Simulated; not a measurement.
# Al (210): what the settings of a slab run do

Aim: change the settings of a slab run of Al (210), some on purpose to poor values, and see what happens to convergence, surface energy and work function.

Method: DFT PBE, scalar-relativistic, plane waves, PAW.

1 further run of the same task is left out (set aside as unsound or not needed).

**1. The structure to begin with**

It takes space group C2/m (No. 12, monoclinic). The conventional cell has a = 9.035 Å, b = 4.041 Å, c = 25.842 Å, α = 90.00°, β = 90.00°, γ = 90.00°. Al (site symmetry m) has 6 Al at 2.86 Å as nearest neighbours. Al (site symmetry m) is surrounded by 9 Al at 2.86 Å. Al (site symmetry m) is surrounded by 11 Al at 2.86 Å. Al (site symmetry m) has 12 Al at 2.86 Å as nearest neighbours. Al (site symmetry 2/m) is surrounded by 12 Al at 2.86 Å.

Structure file:

```
CELL_PARAMETERS angstrom
4.04062 0.00000 0.00000
-2.02031 4.51755 0.00000
0.00000 0.00000 25.84213
ATOMIC_POSITIONS crystal
Al 0.70000 0.40000 0.29022
Al 0.40000 0.80000 0.32519
Al 0.10000 0.20000 0.36015
Al 0.80000 0.60000 0.39511
Al 0.50000 0.00000 0.43007
Al 0.20000 0.40000 0.46504
Al 0.90000 0.80000 0.50000
Al 0.60000 0.20000 0.53496
Al 0.30000 0.60000 0.56993
Al 0.00000 0.00000 0.60489
Al 0.70000 0.40000 0.63985
Al 0.40000 0.80000 0.67481
Al 0.10000 0.20000 0.70978
```

It is a (210) slab, 10.8 Å thick as cut, with 15 Å of vacuum; its outer planes are Al (top) and Al (bottom), with the atoms at the bulk's places. The base run, made before with the input below, converged in 6 cycles: energy -6985.1106 eV, largest force 0.316 eV/Å, work function 4.21 eV.

File input.yaml:

```yaml
crystal:
  lattice:
    - [4.040622237, 0.0, 0.0]
    - [-2.0203111185, 4.5175529967, 0.0]
    - [0.0, 0.0, 25.8421271921]
  atoms:
    - { symbol: Al, position: [0.7, 0.4, 0.2902237863] }
    - { symbol: Al, position: [0.4, 0.8, 0.3251864886] }
    - { symbol: Al, position: [0.1, 0.2, 0.3601491909] }
    - { symbol: Al, position: [0.8, 0.6, 0.3951118932] }
    - { symbol: Al, position: [0.5, 0.0, 0.4300745954] }
    - { symbol: Al, position: [0.2, 0.4, 0.4650372977] }
    - { symbol: Al, position: [0.9, 0.8, 0.5] }
    - { symbol: Al, position: [0.6, 0.2, 0.5349627023] }
    - { symbol: Al, position: [0.3, 0.6, 0.5699254046] }
    - { symbol: Al, position: [0.0, 0.0, 0.6048881068] }
    - { symbol: Al, position: [0.7, 0.4, 0.6398508091] }
    - { symbol: Al, position: [0.4, 0.8, 0.6748135114] }
    - { symbol: Al, position: [0.1, 0.2, 0.7097762137] }
basis:
  ecutwfc: 420
kpoints:
  mp_grid: { grid: [9, 8, 1] }
hamiltonian:
  xc: pbe
scf:
  occupations: { method: gaussian, width: 0.1 }
output:
  forces: true
  stress: true
  eigenvalues: true
  write_density: true
  write_potential: true
  elf: true
  volumetric_format: npy
efield:
  axis: 3
  dipole_correction: true
  ramp_width: 0.04
```

**2. Try: field of 1.5 V/Å along c**

A dipole layer in the vacuum cancels the field that periodic copies would set up if the slab's two faces differ.

Changes to input.yaml since step 1:

```diff
@@ -27,2 +27,3 @@
   occupations: { method: gaussian, width: 0.1 }
+  max_iter: 60
 output:
@@ -31,6 +32,2 @@
   eigenvalues: true
-  write_density: true
-  write_potential: true
-  elf: true
-  volumetric_format: npy
 efield:
@@ -39 +36,2 @@
   ramp_width: 0.04
+  amplitude: 1.5
```

Started as:

```sh
$ dft run input.yaml --threads 1 --pin off --max-ram 2560MiB --backend cpu --events-out ev --progress --plain --runs-dir out
```

The log of the run, cut to the lines that bear on the results:

```text
[...]
SCF converged after 11 iterations
Free energy (F): -6986.688345 eV
[...]
E sigma→0 (E₀):  -6986.670019 eV
Entropy (-TS):   -0.036652 eV (-2.819 meV/atom)
Fermi energy:    1.202947 eV
Dipole field:    D = 0.803300 V/Å  (p = 2.094093 e·Å, saw-weighted, corrected)
Work function:   not extracted (applied field tilts the vacuum); planar V_es + V_field profile in the machine report
Levels:          The Fermi level and band energies are counted from a zero that moves with the ramp; work functions are not
Vacuum region:   at the solve's end the planar-averaged density reaches 2.18e-4 e/Å³ inside the ramp window [0.9413, 0.1235] (bound 1e-5 e/Å³)
[...]
--- Forces (eV/Å), atoms counted from 1 ---
  atom   1  Al     0.00274009    -0.05263311     0.23035810
  atom   2  Al    -0.00050454     0.08304575    -0.27663361
  atom   3  Al    -0.00231409    -0.02680749    -0.12788665
  atom   4  Al     0.01119952     0.04520309    -0.08088468
  atom   5  Al     0.00475949    -0.05034751    -0.01006179
  atom   6  Al     0.00320270    -0.03970923    -0.06981998
  atom   7  Al    -0.00161187     0.00093000    -0.00525659
  atom   8  Al    -0.00187914     0.05721543     0.03404322
[...]
--- Stress (GPa, compression-positive) ---
       -0.430405       0.238844      -0.030280
        0.238844      -0.845246       0.009348
       -0.030280       0.009348       0.623436
  P = ⅓ Tr σ = -0.2174 GPa (-2.174 kbar)
--- Band table (eV; the first three rows and the last of 37) ---
[...]
```

Wall time 2 min (1 thread of AMD EPYC 7R43 (Zen 3), shared host); peak memory 0.81 GiB.

**3. Setting: dipole correction along a**

Changes to input.yaml since step 2:

```diff
@@ -27,3 +27,2 @@
   occupations: { method: gaussian, width: 0.1 }
-  max_iter: 60
 output:
@@ -33,5 +32,4 @@
 efield:
-  axis: 3
+  axis: 1
   dipole_correction: true
   ramp_width: 0.04
-  amplitude: 1.5
```

Started as:

```sh
$ dft run input.yaml --threads 1 --pin off --max-ram 2560MiB --backend cpu --events-out ev --progress --plain --runs-dir out
```

The log of the run:

```text
Warning: RAYON_NUM_THREADS=1 ignored (pool sized by the plan → 1); use --threads N
Engine: dft, x86_64-unknown-linux-gnu
Pseudopotentials: kind: paw
Pseudopotential: Al, paw, valence charge 3, recommended cutoff 420 eV (normal), Al.paw
Functional definition: PBE
  parameter kappa = 0.804
  parameter beta = 0.06672455060314922
  exchange = pbe_x(kappa = kappa, mu = beta*pi^2/3)
  correlation = pbe_c(beta = beta)
Crystal: 13 atoms, lattice volume = 471.715 Å³
Basis set: ecut = 420 eV, 9223 PW (Γ), exchange–correlation on 60×72×360 points (8 copies of the dense FFT grid, shifted against one another)
Bands: 33, of which v1, the nominal top of the filled ones, is band 20 counted from 1 (19 counted from 0)
Symmetry: 1 space group operations
k-points: 37 of 72 (time reversal used)
Non-local potential: Al, projectors of the file, l = 0: 2, l = 1: 2, l = 2: 1
PAW form: soft (Blöchl's): semilocal exchange-correlation on the pseudo side does not see the compensation charge
PAW one-centre angular grid: Al, 110 points (default); XC on 64 Gauss nodes
Initial density: superposition of atomic densities (neutral atoms: chi_scale 0, normalization atom), corrected by the library's trained network
Initial wavefunctions: pseudopotential atomic-orbital guess
Functional: x = pbe(κ = 0.804, μ = 0.2195149727645171), c = pbe(β = 0.06672455060314922)
Error: efield: ion 6 (Al) at fractional coordinate 0.9000 along the field axis lies inside the sawtooth ramp with 2 of the planes that the density is read on at each end, [0.8633, 0.0367] — the ramp must sit in vacuum (an ion there feels the fictitious reversed slope); set or move the ramp (efield.ramp_position / ramp_width) or move the geometry
```

Wall time 0.74 s (1 thread of AMD EPYC 7R43 (Zen 3), shared host); peak memory 0.49 GiB.

The program refused the input.

**4. Try: occupations fermi-dirac 0.025 eV**

Changes to input.yaml since step 3:

```diff
@@ -26,3 +26,3 @@
 scf:
-  occupations: { method: gaussian, width: 0.1 }
+  occupations: { method: fermi_dirac, width: 0.025 }
 output:
@@ -32,3 +32,3 @@
 efield:
-  axis: 1
+  axis: 3
   dipole_correction: true
```

Started as:

```sh
$ dft run input.yaml --threads 1 --pin off --max-ram 2560MiB --backend cpu --events-out ev --progress --plain --runs-dir out
```

The log of the run, cut to the lines that bear on the results:

```text
[...]
SCF converged after 6 iterations
Free energy (F): -6985.118388 eV
[...]
E sigma→0 (E₀):  -6985.111639 eV
Entropy (-TS):   -0.013497 eV (-1.038 meV/atom)
Fermi energy:    1.369940 eV
Dipole field:    D = 0.000002 V/Å  (p = 0.000005 e·Å, saw-weighted, corrected)
Work function:   Φ+ = 4.1997 eV   Φ− = 4.1997 eV
Levels:          The Fermi level and band energies are counted from a zero that moves with the ramp; work functions are not
[...]
--- Forces (eV/Å), atoms counted from 1 ---
  atom   1  Al     0.00381440    -0.04839487     0.32064634
  atom   2  Al    -0.00153306     0.06878700    -0.28050795
  atom   3  Al    -0.00458581    -0.01617166    -0.13173420
  atom   4  Al     0.01694267     0.04020138    -0.04883481
  atom   5  Al     0.00786822    -0.04289212    -0.03391802
  atom   6  Al    -0.00203486    -0.04574278    -0.05947871
  atom   7  Al    -0.00000006    -0.00000112     0.00000204
  atom   8  Al     0.00203472     0.04574555     0.05947970
[...]
--- Stress (GPa, compression-positive) ---
       -0.884585       0.232039      -0.037642
        0.232039      -1.352514       0.013527
       -0.037642       0.013527       0.170902
  P = ⅓ Tr σ = -0.6887 GPa (-6.887 kbar)
--- Band table (eV; the first three rows and the last of 37) ---
[...]
```

It took 53 s on 1 thread of AMD EPYC 7R43 (Zen 3), shared host; peak memory 0.81 GiB.

From the log: work function 4.20 eV.

**5. Try: occupations cold 0.2 eV**

Changes to input.yaml since step 4:

```diff
@@ -26,3 +26,3 @@
 scf:
-  occupations: { method: fermi_dirac, width: 0.025 }
+  occupations: { method: cold, width: 0.2 }
 output:
```

Started as:

```sh
$ dft run input.yaml --threads 1 --pin off --max-ram 2560MiB --backend cpu --events-out ev --progress --plain --runs-dir out
```

The log of the run, cut to the lines that bear on the results:

```text
Warning: crystal.symmetry: narrowed to the stabiliser of the k-point mesh — unitary ops 2 → 1; excluded 1 operation that carries a point of the 9×8×1 mesh (shift [0, 0, 0]) off the mesh (the run samples exactly the mesh kpoints.mp_grid names, as under crystal.symmetry.detect: false, and [...]
Warning: RAYON_NUM_THREADS=1 ignored (pool sized by the plan → 1); use --threads N
[...]
[... 3 set-up lines as earlier in the session ...]
[...]
Crystal: 13 atoms, lattice volume = 471.715 Å³
Basis set: ecut = 420 eV, 9223 PW (Γ), exchange–correlation on 60×72×360 points (8 copies of the dense FFT grid, shifted against one another)
Bands: 33, of which v1, the nominal top of the filled ones, is band 20 counted from 1 (19 counted from 0)
[... 1 set-up line as earlier in the session ...]
k-points: 37 of 72 (time reversal used)
[...]
Free energy (F): -6985.119045 eV
[...]
E sigma→0 (E₀):  -6985.112902 eV
Entropy (-TS):   -0.018428 eV (-1.418 meV/atom)
Fermi energy:    1.365688 eV
Dipole field:    D = 0.000005 V/Å  (p = 0.000014 e·Å, saw-weighted, corrected)
Work function:   Φ+ = 4.2102 eV   Φ− = 4.2103 eV
Levels:          The Fermi level and band energies are counted from a zero that moves with the ramp; work functions are not
[...]
--- Forces (eV/Å), atoms counted from 1 ---
  atom   1  Al     0.00104516    -0.03366359     0.30212317
  atom   2  Al    -0.00158588     0.06474602    -0.29700225
  atom   3  Al     0.00022053    -0.01848550    -0.11608369
  atom   4  Al     0.00780109     0.03641699    -0.05150683
  atom   5  Al     0.00211604    -0.02740132    -0.02310631
  atom   6  Al     0.00503199    -0.05726568    -0.05273668
  atom   7  Al    -0.00000014    -0.00000452     0.00000100
  atom   8  Al    -0.00503213     0.05727366     0.05273868
[...]
--- Stress (GPa, compression-positive) ---
       -0.958857       0.242982      -0.019528
        0.242982      -1.340075      -0.027615
       -0.019528      -0.027615       0.238842
  P = ⅓ Tr σ = -0.6867 GPa (-6.867 kbar)
--- Band table (eV; the first three rows and the last of 37) ---
[...]
```

Wall time 62 s (1 thread of AMD EPYC 7R43 (Zen 3), shared host); peak memory 0.82 GiB.

Read from this run: work function 4.21 eV.

**6. Changed: field of 0.1 V/Å along c**

Changes to input.yaml since step 5:

```diff
@@ -26,3 +26,4 @@
 scf:
-  occupations: { method: cold, width: 0.2 }
+  occupations: { method: gaussian, width: 0.1 }
+  max_iter: 74
 output:
@@ -35 +36,2 @@
   ramp_width: 0.04
+  amplitude: 0.1
```

Started as:

```sh
$ dft run input.yaml --threads 1 --pin off --max-ram 2560MiB --backend cpu --events-out ev --progress --plain --runs-dir out
```

The log of the run, cut to the lines that bear on the results:

```text
Warning: crystal.symmetry: narrowed to the stabiliser of the k-point mesh — unitary ops 2 → 1; excluded 1 operation that carries a point of the 9×8×1 mesh (shift [0, 0, 0]) off the mesh (the run samples exactly the mesh kpoints.mp_grid names, as under crystal.symmetry.detect: false, and [...]
Warning: RAYON_NUM_THREADS=1 ignored (pool sized by the plan → 1); use --threads N
[...]
[... 3 set-up lines as earlier in the session ...]
[...]
Crystal: 13 atoms, lattice volume = 471.715 Å³
Basis set: ecut = 420 eV, 9223 PW (Γ), exchange–correlation on 60×72×360 points (8 copies of the dense FFT grid, shifted against one another)
Bands: 33, of which v1, the nominal top of the filled ones, is band 20 counted from 1 (19 counted from 0)
[... 1 set-up line as earlier in the session ...]
k-points: 37 of 72 (time reversal used)
[...]
Free energy (F): -6985.135273 eV
[...]
E sigma→0 (E₀):  -6985.117502 eV
Entropy (-TS):   -0.035541 eV (-2.734 meV/atom)
Fermi energy:    1.362715 eV
Dipole field:    D = 0.052939 V/Å  (p = 0.138004 e·Å, saw-weighted, corrected)
Work function:   not extracted (applied field tilts the vacuum); planar V_es + V_field profile in the machine report
Levels:          The Fermi level and band energies are counted from a zero that moves with the ramp; work functions are not
[...]
--- Forces (eV/Å), atoms counted from 1 ---
  atom   1  Al     0.00341580    -0.04380892     0.31410101
  atom   2  Al    -0.00119734     0.06929846    -0.28427938
  atom   3  Al    -0.00276684    -0.01822413    -0.12544769
  atom   4  Al     0.01198570     0.03716507    -0.05363900
  atom   5  Al     0.00443838    -0.03586276    -0.02900511
  atom   6  Al     0.00272087    -0.04897223    -0.05885930
  atom   7  Al    -0.00012009     0.00013457    -0.00017314
  atom   8  Al    -0.00263222     0.04994887     0.05616459
[...]
--- Stress (GPa, compression-positive) ---
       -0.920269       0.241514      -0.031181
        0.241514      -1.339438      -0.000671
       -0.031181      -0.000671       0.198279
  P = ⅓ Tr σ = -0.6871 GPa (-6.871 kbar)
--- Band table (eV; the first three rows and the last of 37) ---
[...]
```

Run time: 99 s. Hardware: 1 thread of AMD EPYC 7R43 (Zen 3), shared host; peak memory 0.78 GiB.

(Part 1 of 2 ends here.)
